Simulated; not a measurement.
# TaO3: magnetic order and moments

Aim, for TaO3: find which magnetic order is lowest.

Method: DFT PBE, scalar-relativistic, plane waves, PAW for the base; runs at other levels say so in their headings and inputs.

1 further run of the same task is left out (set aside as unsound or not needed).

**1. The system as given**

It takes space group Pm-3m (No. 221, cubic). The conventional cell has a = 3.960 Å, b = 3.960 Å, c = 3.960 Å, α = 90.00°, β = 90.00°, γ = 90.00°. Ta (site symmetry m-3m) is surrounded by 6 O at 1.98 Å. O (site symmetry 4/mmm) is surrounded by 2 Ta at 1.98 Å.

Coordinates:

```xyz
4
Lattice="3.9603 0.0000 0.0000 0.0000 3.9603 0.0000 0.0000 0.0000 3.9603" Properties=species:S:1:pos:R:3 pbc="T T T"
Ta    1.9802    1.9802    1.9802
O     0.0000    1.9802    1.9802
O     1.9802    1.9802    0.0000
O     1.9802    0.0000    1.9802
```

Source of the structure: the Materials Project (structure only). It is taken as it stands there.

**2. The base run, which the others are set against**

The input, input.yaml:

```yaml
crystal:
  lattice:
    - [3.96034437, 0.0, 0.0]
    - [0.0, 3.96034437, 0.0]
    - [0.0, 0.0, 3.96034437]
  atoms:
    - { symbol: Ta, position: [0.5, 0.5, 0.5] }
    - { symbol: O, position: [0.0, 0.5, 0.5], spin: 0.36 }
    - { symbol: O, position: [0.5, 0.5, 0.0], spin: 0.36 }
    - { symbol: O, position: [0.5, 0.0, 0.5], spin: 0.36 }
basis:
  ecutwfc: 420
kpoints:
  mp_grid: { grid: [10, 10, 10] }
hamiltonian:
  xc: pbe
scf:
  occupations: { method: gaussian, width: 0.1 }
output:
  forces: true
  stress: true
  eigenvalues: true
  populations: true
magnetization:
  spin_polarized: true
```


**3. Start: no spin polarisation, with r2SCAN**

The input, input.yaml:

```yaml
crystal:
  lattice:
    - [3.96034437, 0.0, 0.0]
    - [0.0, 3.96034437, 0.0]
    - [0.0, 0.0, 3.96034437]
  atoms:
    - { symbol: Ta, position: [0.5, 0.5, 0.5] }
    - { symbol: O, position: [0.0, 0.5, 0.5] }
    - { symbol: O, position: [0.5, 0.5, 0.0] }
    - { symbol: O, position: [0.5, 0.0, 0.5] }
basis:
  ecutwfc: 500
kpoints:
  mp_grid: { grid: [10, 10, 10] }
hamiltonian:
  xc: r2scan
scf:
  occupations: { method: gaussian, width: 0.1 }
  lower_state_search: "off"
output:
  forces: true
  stress: true
  eigenvalues: true
```

Launch:

```bash
> dft run input.yaml --threads 1 --pin off --max-ram 2560MiB --backend cpu --events-out ev --progress --plain --runs-dir out
```

What it wrote, shortened:

```text
Warning: RAYON_NUM_THREADS=1 ignored (pool sized by the plan → 1); use --threads N
[...]
Pseudopotentials: kind: paw
Pseudopotential: Ta, paw, valence charge 13, recommended cutoff 500 eV (meta_gga), Ta.paw
Pseudopotential: O, paw, valence charge 6, recommended cutoff 500 eV (meta_gga), O.paw
Functional definition: r2SCAN
[...]
Crystal: 4 atoms, lattice volume = 62.115 Å³
Basis set: ecut = 500 eV, 1575 PW (Γ), exchange–correlation on 120×120×120 points (64 copies of the dense FFT grid, shifted against one another)
Bands: 20, of which v1, the nominal top of the filled ones, is band 16 counted from 1 (15 counted from 0)
Symmetry: 48 space group operations
[...]
Entropy (-TS):   -0.019207 eV (-4.802 meV/atom)
Fermi energy:    3.556344 eV
[...]
--- Forces (eV/Å), atoms counted from 1 ---
  atom   1  Ta     0.00000000    -0.00000000     0.00000000
  atom   2  O      0.00000000    -0.00000000    -0.00000000
  atom   3  O      0.00000000    -0.00000000    -0.00000000
  atom   4  O      0.00000000    -0.00000000    -0.00000000
[...]
--- Stress (GPa, compression-positive) ---
       -5.511851      -0.000000       0.000000
        0.000000      -5.511851       0.000000
        0.000000       0.000000      -5.511851
  P = ⅓ Tr σ = -5.5119 GPa (-55.119 kbar)
--- Band table (eV; the first three rows and the last of 56) ---
  k-point 0: bands = ["-65.3516", "-31.1537", "-31.1537", "-31.1537", "-14.7806", "-14.1416", "-14.1416", "1.3226", "1.3226", "1.3226", "2.9205", "2.9205", "2.9205", "3.0751", "3.0751", "3.0751", "7.0049", "7.0049", "7.0049", "10.9110"]
[...]
```

Wall time 26 s (1 thread of Intel Xeon Platinum 8259CL at 2.50GHz (Skylake/Cascade Lake), shared host); peak memory 0.52 GiB.

This run gives -2912.9321 eV/atom at zero smearing, pressure -5.51 GPa and no gap on the mesh.

**4. Magnetic start with r2SCAN: ferromagnetic**

The input, input.yaml:

```yaml
crystal:
  lattice:
    - [3.96034437, 0.0, 0.0]
    - [0.0, 3.96034437, 0.0]
    - [0.0, 0.0, 3.96034437]
  atoms:
    - { symbol: Ta, position: [0.5, 0.5, 0.5] }
    - { symbol: O, position: [0.0, 0.5, 0.5], spin: 1.0 }
    - { symbol: O, position: [0.5, 0.5, 0.0], spin: 1.0 }
    - { symbol: O, position: [0.5, 0.0, 0.5], spin: 1.0 }
basis:
  ecutwfc: 500
kpoints:
  mp_grid: { grid: [10, 10, 10] }
hamiltonian:
  xc: r2scan
scf:
  occupations: { method: gaussian, width: 0.1 }
  lower_state_search: "off"
output:
  forces: true
  stress: true
  eigenvalues: true
  populations: true
  write_density: true
  write_potential: true
  elf: true
  volumetric_format: npy
magnetization:
  spin_polarized: true
```

Launch:

```bash
> dft run input.yaml --threads 1 --pin off --max-ram 2560MiB --backend cpu --events-out ev --progress --plain --runs-dir out
```

What it wrote:

```text
Warning: RAYON_NUM_THREADS=1 ignored (pool sized by the plan → 1); use --threads N
Engine: dft, x86_64-unknown-linux-gnu
Pseudopotentials: kind: paw
Pseudopotential: Ta, paw, valence charge 13, recommended cutoff 500 eV (meta_gga), Ta.paw
Pseudopotential: O, paw, valence charge 6, recommended cutoff 500 eV (meta_gga), O.paw
Functional definition: r2SCAN
  parameter k0 = 0.174
  parameter k1 = 0.065
  parameter a1 = 4.9479
  exchange = r2scan_x(k0 = k0, k1 = k1, a1 = a1)
  correlation = r2scan_c
Crystal: 4 atoms, lattice volume = 62.115 Å³
Basis set: ecut = 500 eV, 1575 PW (Γ), exchange–correlation on 120×120×120 points (64 copies of the dense FFT grid, shifted against one another)
Bands: 21, of which v1, the nominal top of the filled ones, is band 16 counted from 1 (15 counted from 0)
Symmetry: 48 space group operations
Space group: Pm-3m (ITA 221), of the structure as read, at distance tolerance 4.0e-5 Å
Magnetic group: BNS 221.92 (UNI 1594), of the structure as read, at distance tolerance 4.0e-5 Å
k-points: 56 of 1000
Non-local potential: Ta, projectors of the file, l = 0: 3, l = 1: 2, l = 2: 2, l = 3: 1
Non-local potential: O, projectors of the file, l = 0: 2, l = 1: 2, l = 2: 1
PAW form: soft (Blöchl's): semilocal exchange-correlation on the pseudo side does not see the compensation charge
PAW frozen core: Ta, regenerated for the run's functional (the file was generated under x = pbe(κ = 0.804, μ = 0.2195149727645171), c = pbe(β = 0.06672455060314922))
PAW frozen core: O, regenerated for the run's functional (the file was generated under x = pbe(κ = 0.804, μ = 0.2195149727645171), c = pbe(β = 0.06672455060314922))
PAW one-centre angular grid: Ta, 590 points (default); XC on 160 Gauss nodes
PAW one-centre angular grid: O, 302 points (default); XC on 160 Gauss nodes
Initial density: superposition of atomic densities (chi_scale 0.1, normalization cell, long waves kept (reshape's long-wave potential 0.00 eV rms))
Starting moments: Σ|m| = 3 μB on 3 of 4 sites
Initial wavefunctions: pseudopotential atomic-orbital guess
Functional: x = r2scan, c = r2scan; τ floored in thin density (d = 2e-4 eV/Å³)
SCF iter   1: F=-11651.428055 eV  HF=-11651.403896 eV  |F-HF|=2.42e-2  |Δ(HF+E_count)|=         —  Δρ=5.72e-2 (↑2.94e-2 ↓5.72e-2)  dr2=1.54e0  dr2_τ=9.75e-2  dr2_m=6.96e-1  M=1.000 μB ∫|m|=1.607 μB  β_m=0.30  ethr=3.10e-3  ⟨swp⟩=5.5  Hψ=11780  notcnv=0
preconditioner: auto → Kerker (q_TF=auto, 2.430 Å⁻¹)  [metal: Δε(μ)=0.044 eV  Ē_g=13.178 eV  σ=0.100 eV  W_gap=0.24  n_scr=18 (ndim 8)  ℏωp=22.6 eV  f_vac=0.134  D(μ)=2.34/eV (n_scr^D=18)]
spin=Collinear: Kerker preconditioning applied to the charge; magnetization (m = ρ↑ − ρ↓) channel mixes plain (no charge-response kernel on spin).
SCF iter   2: F=-11651.679361 eV  HF=-11651.554843 eV  |F-HF|=1.25e-1  |Δ(HF+E_count)|=   1.51e-1  Δρ=4.01e-2 (↑2.46e-2 ↓4.01e-2)  dr2=7.92e-1  dr2_τ=1.57e-2  dr2_m=3.73e-1  M=1.000 μB ∫|m|=1.532 μB  β_m=0.30  ethr=3.10e-3  ⟨swp⟩=2.0  Hψ=4165  notcnv=0  defer=123  κ⁻¹=1.0e0(r=1)
SCF iter   3: F=-11651.784446 eV  HF=-11651.693205 eV  |F-HF|=9.12e-2  |Δ(HF+E_count)|=   1.38e-1  Δρ=2.10e-2 (↑2.08e-2 ↓2.10e-2)  dr2=1.87e-1  dr2_τ=6.34e-3  dr2_m=1.97e-1  M=1.000 μB ∫|m|=1.502 μB  β_m=0.30  ethr=2.56e-3  ⟨swp⟩=2.6  Hψ=4417  notcnv=0  defer=123  κ⁻¹=1.9e-2(r=2)
SCF iter   4: F=-11651.825220 eV  HF=-11651.752094 eV  |F-HF|=7.31e-2  |Δ(HF+E_count)|=   5.89e-2  Δρ=1.44e-2 (↑1.44e-2 ↓1.36e-2)  dr2=2.80e-2  dr2_τ=2.57e-3  dr2_m=1.06e-1  M=1.000 μB ∫|m|=1.456 μB  β_m=0.30  ethr=6.03e-4  ⟨swp⟩=2.7  Hψ=4602  notcnv=0  defer=123  κ⁻¹=7.7e-4(r=3)
SCF iter   5: F=-11651.828851 eV  HF=-11651.791677 eV  |F-HF|=3.72e-2  |Δ(HF+E_count)|=   3.96e-2  Δρ=1.03e-2 (↑1.01e-2 ↓1.03e-2)  dr2=1.26e-2  dr2_τ=8.89e-4  dr2_m=5.74e-2  M=1.000 μB ∫|m|=1.430 μB  β_m=0.30  ethr=9.02e-5  ⟨swp⟩=1.2  Hψ=3089  notcnv=0  defer=117  κ⁻¹=4.4e-4(r=4)
SCF iter   6: F=-11651.831159 eV  HF=-11651.811265 eV  |F-HF|=1.99e-2  |Δ(HF+E_count)|=   1.96e-2  Δρ=7.74e-3 (↑7.22e-3 ↓7.74e-3)  dr2=1.62e-3  dr2_τ=5.20e-4  dr2_m=3.12e-2  M=1.000 μB ∫|m|=1.410 μB  β_m=0.30  ethr=4.06e-5  ⟨swp⟩=2.1  Hψ=3883  notcnv=0  defer=117  κ⁻¹=2.8e-5(r=5)
SCF iter   7: F=-11651.832293 eV  HF=-11651.823087 eV  |F-HF|=9.21e-3  |Δ(HF+E_count)|=   1.18e-2  Δρ=5.70e-3 (↑5.36e-3 ↓5.70e-3)  dr2=2.75e-4  dr2_τ=2.87e-4  dr2_m=1.73e-2  M=1.000 μB ∫|m|=1.394 μB  β_m=0.30  ethr=5.21e-6  ⟨swp⟩=2.1  Hψ=4132  notcnv=0  defer=117  κ⁻¹=2.0e-6(r=6)
SCF iter   8: F=-11651.833011 eV  HF=-11651.827925 eV  |F-HF|=5.09e-3  |Δ(HF+E_count)|=   4.84e-3  Δρ=4.19e-3 (↑4.19e-3 ↓4.10e-3)  dr2=2.82e-5  dr2_τ=1.64e-4  dr2_m=9.77e-3  M=1.000 μB ∫|m|=1.382 μB  β_m=1.20  ethr=8.86e-7  ⟨swp⟩=2.4  Hψ=4047  notcnv=0  defer=115
Mixer restart at iter 8: flushing history
spin-set hold released at iteration 8 (site moments contracting): the magnetisation degrees of freedom join the quasi-Newton model from the next iteration; the mixer history was flushed
SCF iter   9: F=-11651.833582 eV  HF=-11651.832739 eV  |F-HF|=8.43e-4  |Δ(HF+E_count)|=   4.81e-3  Δρ=4.21e-4 (↑3.95e-4 ↓4.21e-4)  dr2=3.28e-5  dr2_τ=2.66e-5  dr2_m=8.49e-5  M=1.000 μB ∫|m|=1.353 μB  β_m=1.20  ethr=9.11e-8  ⟨swp⟩=3.6  Hψ=5468  notcnv=0  defer=117  κ⁻¹=1.0e0(r=1)
SCF iter  10: F=-11651.833840 eV  HF=-11651.833237 eV  |F-HF|=6.03e-4  |Δ(HF+E_count)|=   4.98e-4  Δρ=2.28e-4 (↑2.14e-4 ↓2.28e-4)  dr2=2.07e-5  dr2_τ=2.37e-6  dr2_m=2.18e-5  M=1.000 μB ∫|m|=1.345 μB  β_m=1.20  ethr=9.11e-8  ⟨swp⟩=3.1  Hψ=4404  notcnv=0  defer=117  κ⁻¹=8.2e-3(r=2)
SCF iter  11: F=-11651.833986 eV  HF=-11651.833561 eV  |F-HF|=4.25e-4  |Δ(HF+E_count)|=   3.25e-4  Δρ=1.02e-4 (↑8.57e-5 ↓1.02e-4)  dr2=1.35e-5  dr2_τ=4.38e-7  dr2_m=1.59e-6  M=1.000 μB ∫|m|=1.339 μB  β_m=1.20  ethr=6.69e-8  ⟨swp⟩=3.1  Hψ=4157  notcnv=0  defer=117  κ⁻¹=3.0e-4(r=3)
SCF iter  12: F=-11651.834106 eV  HF=-11651.834001 eV  |F-HF|=1.05e-4  |Δ(HF+E_count)|=   4.40e-4  Δρ=4.50e-5 (↑4.35e-5 ↓4.50e-5)  dr2=4.77e-6  dr2_τ=6.86e-8  dr2_m=1.68e-7  M=1.000 μB ∫|m|=1.331 μB  β_m=1.20  ethr=4.35e-8  ⟨swp⟩=3.4  Hψ=5037  notcnv=0  defer=117  κ⁻¹=1.2e-4(r=4)
SCF iter  13: F=-11651.834107 eV  HF=-11651.834141 eV  |F-HF|=3.32e-5  |Δ(HF+E_count)|=   1.40e-4  Δρ=2.82e-5 (↑1.93e-5 ↓2.82e-5)  dr2=5.17e-7  dr2_τ=3.84e-8  dr2_m=1.46e-7  M=1.000 μB ∫|m|=1.325 μB  β_m=1.20  ethr=1.54e-8  ⟨swp⟩=3.0  Hψ=5165  notcnv=0  defer=117  κ⁻¹=8.5e-6(r=5)
SCF iter  14: F=-11651.834118 eV  HF=-11651.834113 eV  |F-HF|=5.00e-6  |Δ(HF+E_count)|=   2.78e-5  Δρ=1.39e-5 (↑1.29e-5 ↓1.39e-5)  dr2=1.19e-7  dr2_τ=9.49e-9  dr2_m=4.72e-8  M=1.000 μB ∫|m|=1.326 μB  β_m=1.20  ethr=1.67e-9  ⟨swp⟩=3.1  Hψ=4902  notcnv=0  defer=117  κ⁻¹=4.3e-6(r=6)
SCF iter  15: F=-11651.834121 eV  HF=-11651.834119 eV  |F-HF|=1.35e-6  |Δ(HF+E_count)|=   6.55e-6  Δρ=6.74e-6 (↑6.74e-6 ↓5.24e-6)  dr2=3.23e-8  dr2_τ=1.18e-9  dr2_m=2.64e-9  M=1.000 μB ∫|m|=1.327 μB  β_m=1.20  ethr=3.23e-10  ⟨swp⟩=15.1  Hψ=18338  notcnv=0  κ⁻¹=5.3e-7(r=7)
SCF iter  16: F=-11651.834121 eV  HF=-11651.834122 eV  |F-HF|=1.02e-6  |Δ(HF+E_count)|=   2.36e-6  Δρ=2.81e-6 (↑2.81e-6 ↓2.47e-6)  dr2=6.00e-9  dr2_τ=3.72e-10  dr2_m=1.24e-9  M=1.000 μB ∫|m|=1.328 μB  β_m=1.20  ethr=1.04e-10  ⟨swp⟩=10.1  Hψ=16547  notcnv=0  κ⁻¹=2.2e-7(r=8)
SCF iter  17: F=-11651.834121 eV  HF=-11651.834121 eV  |F-HF|=5.97e-8  |Δ(HF+E_count)|=   8.98e-7  Δρ=1.66e-6 (↑1.66e-6 ↓1.32e-6)  dr2=1.31e-9  dr2_τ=1.58e-10  dr2_m=5.04e-10  M=1.000 μB ∫|m|=1.328 μB  β_m=1.20  ethr=1.94e-11  ⟨swp⟩=8.6  Hψ=13656  notcnv=0  κ⁻¹=5.6e-6(r=8)
SCF iter  18: F=-11651.834121 eV  HF=-11651.834121 eV  |F-HF|=3.17e-9  |Δ(HF+E_count)|=   1.96e-8  Δρ=4.38e-7 (↑4.38e-7 ↓4.13e-7)  dr2=1.20e-10  dr2_τ=8.30e-12  dr2_m=1.09e-11  M=1.000 μB ∫|m|=1.328 μB  ethr=4.22e-12  ⟨swp⟩=9.0  Hψ=14246  notcnv=0
SCF 1 converged in 18 iterations: F = -11651.834121 eV  dr2 = 1.20e-10
this state was not tested for a lower state beside it, because the mixer in use, unlike msr1, does not test its closes by its own steps (another_mixer; see scf.mixing.algorithm and scf.lower_state_search)
SCF converged after 18 iterations
Magnetization: 1.0000 μB (16.0000 up, 15.0000 down)
Absolute magnetization: 1.3278 μB (∫|ρ↑−ρ↓|, with the PAW one-centre terms)
Spin contamination: 0.0160 ħ² per cell (⟨S²⟩ above its minimum at these occupations)
Per-site moments (μB) at R_I (Å): [(-0.06150240299834105, 0.8168210263125001), (0.35182563616591184, 0.8168210263125001), (0.3518256361659121, 0.8168210263125001), (0.35182563616591195, 0.8168210263125001)]
Free energy (F): -11651.834121 eV
Harris-Foulkes:  -11651.834121 eV  (|F-HF|=3.17e-9)
Internal energy: -11651.822533 eV  (E = F + TS)
E sigma→0 (E₀):  -11651.828327 eV
Entropy (-TS):   -0.011588 eV (-2.897 meV/atom)
Fermi energy:    3.763970 eV
--- Per-component energies (eV) ---
  E_band       = -379.400431
  E_kinetic    = 883.767793
  E_local      = -2571.951563  (includes V_loc(G=0)·N_el)
  E_nonlocal   = 156.794863
  E_hartree    = 941.575593
  E_xc         = -420.020617
  E_vxc        = -533.063868  (∫ρ·V_xc dr)
  E_paw        = -8901.965707  (= ΣΔE_a)
  E_vpaw       = -229.977693  (= ΣTr[D̂ρ^β])
  E_aug_tail   = 0.003091  (compensation charges beyond the density's cutoff)
  E_vtau       = 31.875752  (kinetic-family band-sum trace: ∫τ·v_τ [+ j·A + Jᵃ·Aᵃ] dr)
  E_ewald      = -1739.173883
  E_core_change = -0.852103  (= ΣΔE_core)
  E_smearing   = -0.011588  (= −TS)
  E_closure    = -0.000000  (closes the sum)
  Σ components = -11651.834121   (vs F -11651.834121, Δ=0.00e0)
--- Forces (eV/Å), atoms counted from 1 ---
  atom   1  Ta     0.00000000     0.00000000     0.00000000
  atom   2  O      0.00000000    -0.00000000     0.00000000
  atom   3  O     -0.00000000    -0.00000000     0.00000000
  atom   4  O      0.00000000    -0.00000000    -0.00000000
  max |Σ_I F_I| component: 8.60e-29 eV/Å
--- Stress (GPa, compression-positive) ---
       -4.807545       0.000000      -0.000000
       -0.000000      -4.807545      -0.000000
        0.000000       0.000000      -4.807545
  P = ⅓ Tr σ = -4.8075 GPa (-48.075 kbar)
--- Band table (eV; the first three rows and the last of 112) ---
  k-point 0 ↑: bands = ["-65.2796", "-31.0682", "-31.0682", "-31.0682", "-15.1025", "-14.4835", "-14.4835", "1.0658", "1.0658", "1.0658", "2.4388", "2.4388", "2.4388", "2.7601", "2.7601", "2.7601", "7.1136", "7.1136", "7.1136", "10.8710", "11.3456"]
  k-point 1 ↑: bands = ["-65.2795", "-31.0792", "-31.0678", "-31.0678", "-15.0606", "-14.4822", "-14.4231", "0.8706", "1.0656", "1.0656", "2.3360", "2.3360", "2.4177", "2.4522", "2.7214", "2.7214", "7.1196", "7.3646", "7.3646", "11.0207", "11.3481"]
  k-point 2 ↑: bands = ["-65.2794", "-31.1079", "-31.0669", "-31.0669", "-14.9798", "-14.4788", "-14.2252", "0.1986", "1.0636", "1.0636", "1.9542", "2.0519", "2.0519", "2.3631", "2.6875", "2.6875", "7.1352", "7.9839", "7.9839", "11.3544", "11.4126"]
  k-point 55 ↓: bands = ["-65.3494", "-31.2696", "-31.2696", "-31.2696", "-12.6726", "-12.6726", "-12.6726", "-1.7316", "-1.7316", "-1.5264", "-0.0429", "-0.0429", "-0.0429", "4.4975", "4.4975", "4.4975", "11.2112", "11.2112", "11.2112", "13.4670", "17.5451"]
--- Löwdin populations: 4 sites ---
  site symbol       q [e]    m [muB]
     0     Ta     11.1198    -0.1981
     1      O      6.5830     0.4034
     2      O      6.5830     0.4034
     3      O      6.5830     0.4034
  spilling = 0.004234 (of n_electrons = 31.000000)
```

Run time: 1.8 min. Hardware: 1 thread of Intel Xeon Platinum 8259CL at 2.50GHz (Skylake/Cascade Lake), shared host; peak memory 0.58 GiB.

Per atom:

```
atom  moment in the atom's sphere (μB)  Löwdin electrons
 Ta1                             -0.06             11.12
  O2                              0.35              6.58
  O3                              0.35              6.58
  O4                              0.35              6.58
```

Density in a lattice plane of the grid's cell (edges 3.96 and 3.96 Å, at 0.500 of the third edge), which holds Ta and O.

Ten even steps from ' ' (0.01 e/Å³) to '@' (7.61 e/Å³):
```
                ..--++%%@@%%++--..              
                ..::--++**++--::..              
                  ....::::::....                
                    ..........                  
                      ......                    
                  ....::::::....                
::::....        ..::--======--::..        ....::
++++--::..    ..::--++++**++++--::..    ..::--++
%%%%**--::......--++++++++++++++--......::--**%%
@@@@##==::....::--++++==--==++++--::....::==##@@
%%%%**--::......--++++++++++++++--......::--**%%
++++--::..    ..::--++++**++++--::..    ..::--++
::::....        ..::--======--::..        ....::
                  ....::::::....                
                      ......                    
                    ..........                  
                  ....::::::....                
                ..::--++**++--::..              
                ..--++%%@@%%++--..              
                ..==**@@@@@@**==..              
```
Columns run along the first of these edges and rows up along the second, over one cell in 24 and 20 even steps from the bottom left corner. Atoms in the plane (fractional): Ta at (0.50, 0.50), O at (0.00, 0.50), O at (0.50, 0.00).

ELF in the same plane.

Ten even steps from ' ' (0.00) to '@' (0.85):
```
        ..==**%%@@@@%%**++**%%@@@@%%**==..      
        ..::++##@@@@@@@@%%@@@@@@@@##++::..      
..        ..--**%%@@@@@@@@@@@@@@%%**--..        
==--::..    ..::==++**********++==::..    ..::--
##****==::..  ........::::::........  ..::==****
@@%%%%##++::......--==++++++==--......::++##%%%%
@@@@@@@@##==..::==**%%%%%%%%%%**==::..==##@@@@@@
%%@@@@@@%%++..--**%%%%##**##%%%%**--..++%%@@@@@@
++**%%@@%%++::==##%%**--..--**%%##==::++%%@@%%**
::==##@@%%**::++####==..  ..==####++::**%%@@##==
++**%%@@%%++::==##%%**--..--**%%##==::++%%@@%%**
%%@@@@@@%%++..--**%%%%##**##%%%%**--..++%%@@@@@@
@@@@@@@@##==..::==**%%%%%%%%%%**==::..==##@@@@@@
@@%%%%##++::......--==++++++==--......::++##%%%%
##****==::..  ........::::::........  ..::==****
==--::..    ..::==++**********++==::..    ..::--
..        ..--**%%@@@@@@@@@@@@@@%%**--..        
        ..::++##@@@@@@@@%%@@@@@@@@##++::..      
        ..==**%%@@@@%%**++**%%@@@@%%**==..      
        ::==##%%@@@@##==::==##@@@@%%##==::      
```
Columns run along the first of these edges and rows up along the second, over one cell in 24 and 20 even steps from the bottom left corner. Atoms in the plane (fractional): Ta at (0.50, 0.50), O at (0.00, 0.50), O at (0.50, 0.00).

Both are smooth fields of the valence electrons: close to the nuclei they are not physical.

Spin density (up less down) in a lattice plane of the grid's cell (edges 3.96 and 3.96 Å, at 0.500 of the third edge), which holds Ta and O.

Ten even steps from '0' (-0.02 e/Å³) to '9' (0.65 e/Å³):
```
000000012355455321000000
000000001121012110000000
000000000000000000000000
000000000000000000000000
000000000000000000000000
110000000000000000000001
321000000000000000000012
753100000000000000000135
963100000000000000000136
841000000000000000000014
963100000000000000000136
753100000000000000000135
321000000000000000000012
110000000000000000000001
000000000000000000000000
000000000000000000000000
000000000000000000000000
000000001121012110000000
000000012355455321000000
000000012589898521000000
```
Columns run along the first of these edges and rows up along the second, over one cell in 24 and 20 even steps from the bottom left corner. Atoms in the plane (fractional): Ta at (0.50, 0.50), O at (0.00, 0.50), O at (0.50, 0.00).

Maxima of ELF outside the ion cores: 0.85 in the shell around O, 0.6 Å from O.

This run gives -2912.9571 eV/atom at zero smearing, pressure -4.81 GPa and no gap on the mesh. Site moments in spheres: Ta -0.06, O +0.35 (×3) μB; cell moment 1.00 μB. The log warns that the state wasn't tested for a lower one.

(Part 1 of 2 ends here.)
